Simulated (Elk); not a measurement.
# NbTe (P-6m2) in Elk: reference runs, part 2 of 2

Elk 11.2.3 (patched build). The steps go on from the part before.

### 3 Single point, PBE (atoms moved at random, drawn with an rms of 0.05 Å)

elk.in reads:

```
tasks
  0

xctype
  20

rgkmax
  10.0

gmaxvr
  20.0

lmaxapw
  10

lmaxo
  10

nrmtscf
  1.5

nxlo
  2

lorbcnd
  .true.

nempty
  8

epspot
  1e-06

epsengy
  1e-05

maxscl
  120

stype
  3

swidth
  0.001837466

tforce
  .true.

sppath
  './'

avec
  6.99760743718 0.00000000000 0.00000000000
  -3.49880371859 6.06010580639 0.00000000000
  0.00000000000 0.00000000000 6.98104703658

atoms
  2
  'Te.in'
  1
  0.6653620000 0.3295180000 -0.0056360000   0.000 0.000 0.000
  'Nb.in'
  1
  0.0006730000 -0.0027150000 0.5068540000   0.000 0.000 0.000

ngridk
  8 8 7
```

Te.in reads:

```
 'Te'                                       : spsymb
 'tellurium'                                : spname
  -52.0000                                  : spzn
   232600.5708                              : spmass
  0.277350E-06    2.4700    40.9670    600    : rminsp, rmt, rmaxsp, nrmt
  17                                        : nstsp
   1   0   1   2.00000  T                   : nsp, lsp, ksp, occsp, spcore
   2   0   1   2.00000  T
   2   1   1   2.00000  T
   2   1   2   4.00000  T
   3   0   1   2.00000  T
   3   1   1   2.00000  T
   3   1   2   4.00000  T
   3   2   2   4.00000  T
   3   2   3   6.00000  T
   4   0   1   2.00000  T
   4   1   1   2.00000  T
   4   1   2   4.00000  T
   4   2   2   4.00000  F
   4   2   3   6.00000  F
   5   0   1   2.00000  F
   5   1   1   2.00000  F
   5   1   2   2.00000  F
   1                                        : apword
    0.1500   0  F                           : apwe0, apwdm, apwve
   0                                        : nlx
   5                                        : nlorb
   0   2                                    : lorbl, lorbord
    0.1500   0  F                           : lorbe0, lorbdm, lorbve
    0.1500   1  F
   1   2                                    : lorbl, lorbord
    0.1500   0  F                           : lorbe0, lorbdm, lorbve
    0.1500   1  F
   2   2                                    : lorbl, lorbord
    0.1500   0  F                           : lorbe0, lorbdm, lorbve
    0.1500   1  F
   2   2                                    : lorbl, lorbord
    0.1500   0  F                           : lorbe0, lorbdm, lorbve
   -1.5022   0  T
   0   2                                    : lorbl, lorbord
    0.1500   0  F                           : lorbe0, lorbdm, lorbve
   -0.5594   0  T
```

Nb.in reads:

```
 'Nb'                                       : spsymb
 'niobium'                                  : spname
  -41.0000                                  : spzn
   169357.9704                              : spmass
  0.312348E-06    2.4700    48.5558    600    : rminsp, rmt, rmaxsp, nrmt
  15                                        : nstsp
   1   0   1   2.00000  T                   : nsp, lsp, ksp, occsp, spcore
   2   0   1   2.00000  T
   2   1   1   2.00000  T
   2   1   2   4.00000  T
   3   0   1   2.00000  T
   3   1   1   2.00000  T
   3   1   2   4.00000  T
   3   2   2   4.00000  T
   3   2   3   6.00000  T
   4   0   1   2.00000  F
   4   1   1   2.00000  F
   4   1   2   4.00000  F
   4   2   2   3.00000  F
   4   2   3   1.00000  F
   5   0   1   1.00000  F
   1                                        : apword
    0.1500   0  F                           : apwe0, apwdm, apwve
   0                                        : nlx
   6                                        : nlorb
   0   2                                    : lorbl, lorbord
    0.1500   0  F                           : lorbe0, lorbdm, lorbve
    0.1500   1  F
   1   2                                    : lorbl, lorbord
    0.1500   0  F                           : lorbe0, lorbdm, lorbve
    0.1500   1  F
   2   2                                    : lorbl, lorbord
    0.1500   0  F                           : lorbe0, lorbdm, lorbve
    0.1500   1  F
   0   2                                    : lorbl, lorbord
    0.1500   0  F                           : lorbe0, lorbdm, lorbve
   -2.1446   0  T
   1   2                                    : lorbl, lorbord
    0.1500   0  F                           : lorbe0, lorbdm, lorbve
   -1.2440   0  T
   2   2                                    : lorbl, lorbord
    0.1500   0  F                           : lorbe0, lorbdm, lorbve
   -0.1141   0  T
```

Potentials or basis: APW+lo converged.

The run is started by

```
$ OMP_NUM_THREADS=2 elk
```

INFO.OUT:

```text
┌─────────────────────────┐
│ Elk code version 11.2.3 │
└─────────────────────────┘

All units are atomic (Hartree, Bohr, etc.)

┌─────────────────────────────────────────────────┐
│ Ground-state run starting from atomic densities │
└─────────────────────────────────────────────────┘

Lattice vectors :
   6.997607437       0.000000000       0.000000000
  -3.498803719       6.060105806       0.000000000
   0.000000000       0.000000000       6.981047037

Reciprocal lattice vectors :
  0.8979048001      0.5184055780      -0.000000000
   0.000000000       1.036811156       0.000000000
   0.000000000      -0.000000000      0.9000348048

Unit cell volume      :    296.0399663
Brillouin zone volume :   0.8378943443

Muffin-tin inner radius fraction :   0.1000000000E-01

Nuclei treated as point charges

Species : 1 (Te)
 parameters loaded from : Te.in
 name : tellurium
 nuclear charge    :   -52.00000000
 electronic charge :    52.00000000
 atomic mass :    232600.5708
 muffin-tin radius :    2.470000000
 number of radial points in muffin-tin :    897
 inner part over the whole radius :   0.9905581787E-02
 number on inner part of muffin-tin    :    645
 approximate nuclear radius :   0.8944870508E-04
 number of mesh points to nuclear radius :    339
 atomic positions (lattice), magnetic fields (Cartesian) :
[... 206 lines left out ...]
 valence                     :    29.00000000
 interstitial                :    4.414036754
 muffin-tins (core leakage)
  species : 1 (Te)
   atom 1                    :    49.73057138     (  0.8343128461E-03)
  species : 2 (Nb)
   atom 1                    :    38.85539187     (  0.1371778406E-05)
 total in muffin-tins        :    88.58596325
 total calculated charge     :    92.99916461
 total charge                :    93.00000000
 error                       :   0.8353913675E-03

RMS change in Kohn-Sham potential (target) :   0.4953044533E-08 (  0.1000000000E-05)
Absolute change in total energy (target)   :   0.5485362635E-05 (  0.1000000000E-04)

Convergence targets achieved

┌──────────────────┐
│ Loop number : 18 │
└──────────────────┘

Energies :
 Fermi                       :     0.41725822168085
 sum of occupied eigenvalues :     -6385.7214573613
 electron kinetic            :      11141.952951220
 core electron kinetic       :      10892.503066583
 Coulomb                     :     -21464.013495021
 Coulomb potential           :     -17142.406184557
 nuclear-nuclear             :     -1168.8309676193
 electron-nuclear            :     -23471.791695708
 Madelung                    :     -12892.810402743
 xc potential                :     -385.26822402450
 exchange                    :     -290.36636314764
 correlation                 :     -4.9668118392327
 electron entropic           :    -0.42152661625547E-03
 total energy                :     -10617.394140314
[... 9 lines left out ...]
Charges :
 core                        :    64.00000000
 valence                     :    29.00000000
 interstitial                :    4.414036757
 muffin-tins (core leakage)
  species : 1 (Te)
   atom 1                    :    49.73057137     (  0.8343128478E-03)
  species : 2 (Nb)
   atom 1                    :    38.85539187     (  0.1371775422E-05)
 total in muffin-tins        :    88.58596324
 total calculated charge     :    92.99916461
 total charge                :    93.00000000
 error                       :   0.8353913663E-03

┌──────────────────────────────┐
│ Self-consistent loop stopped │
└──────────────────────────────┘

Warning : core states of species 1 leak from the muffin-tin :   0.8343128478E-03

Wrote STATE.OUT

Warning : forces can be off the total's slope at a low rgkmax or by a GGA

Forces :
 species :    1 (Te)
  atom :    1
   Hellmann-Feynman          :    -0.00724581   -0.01623364   -0.02678326
   IBS                       :     0.00822880    0.01688944    0.03545780
   total force               :     0.00098299    0.00065580    0.00867454
   total magnitude           :     0.00875466
 species :    2 (Nb)
  atom :    1
   Hellmann-Feynman          :    -0.00529690   -0.00337683   -0.06159141
   IBS                       :     0.00431392    0.00272103    0.05291687
   total force               :    -0.00098299   -0.00065580   -0.00867454
   total magnitude           :     0.00875466
```

EQATOMS.OUT:

```text
Species :    1 (Te)
 atom    1 is equivalent to atom(s)
   1

Species :    2 (Nb)
 atom    1 is equivalent to atom(s)
   1
```

What came out:

* Free energy: -288914.0129 eV
* Largest force: 0.450 eV/Å
* Band gap on the k mesh: none (metal or under the smearing width)
* Density of states at the Fermi level: 1.40 states/eV per cell

Forces on the atoms (eV/Å):
```
Te   0.051  0.034  0.446
Nb  -0.051 -0.034 -0.446
```

Spin-orbit coupling is left out, which matters for the levels of Te.
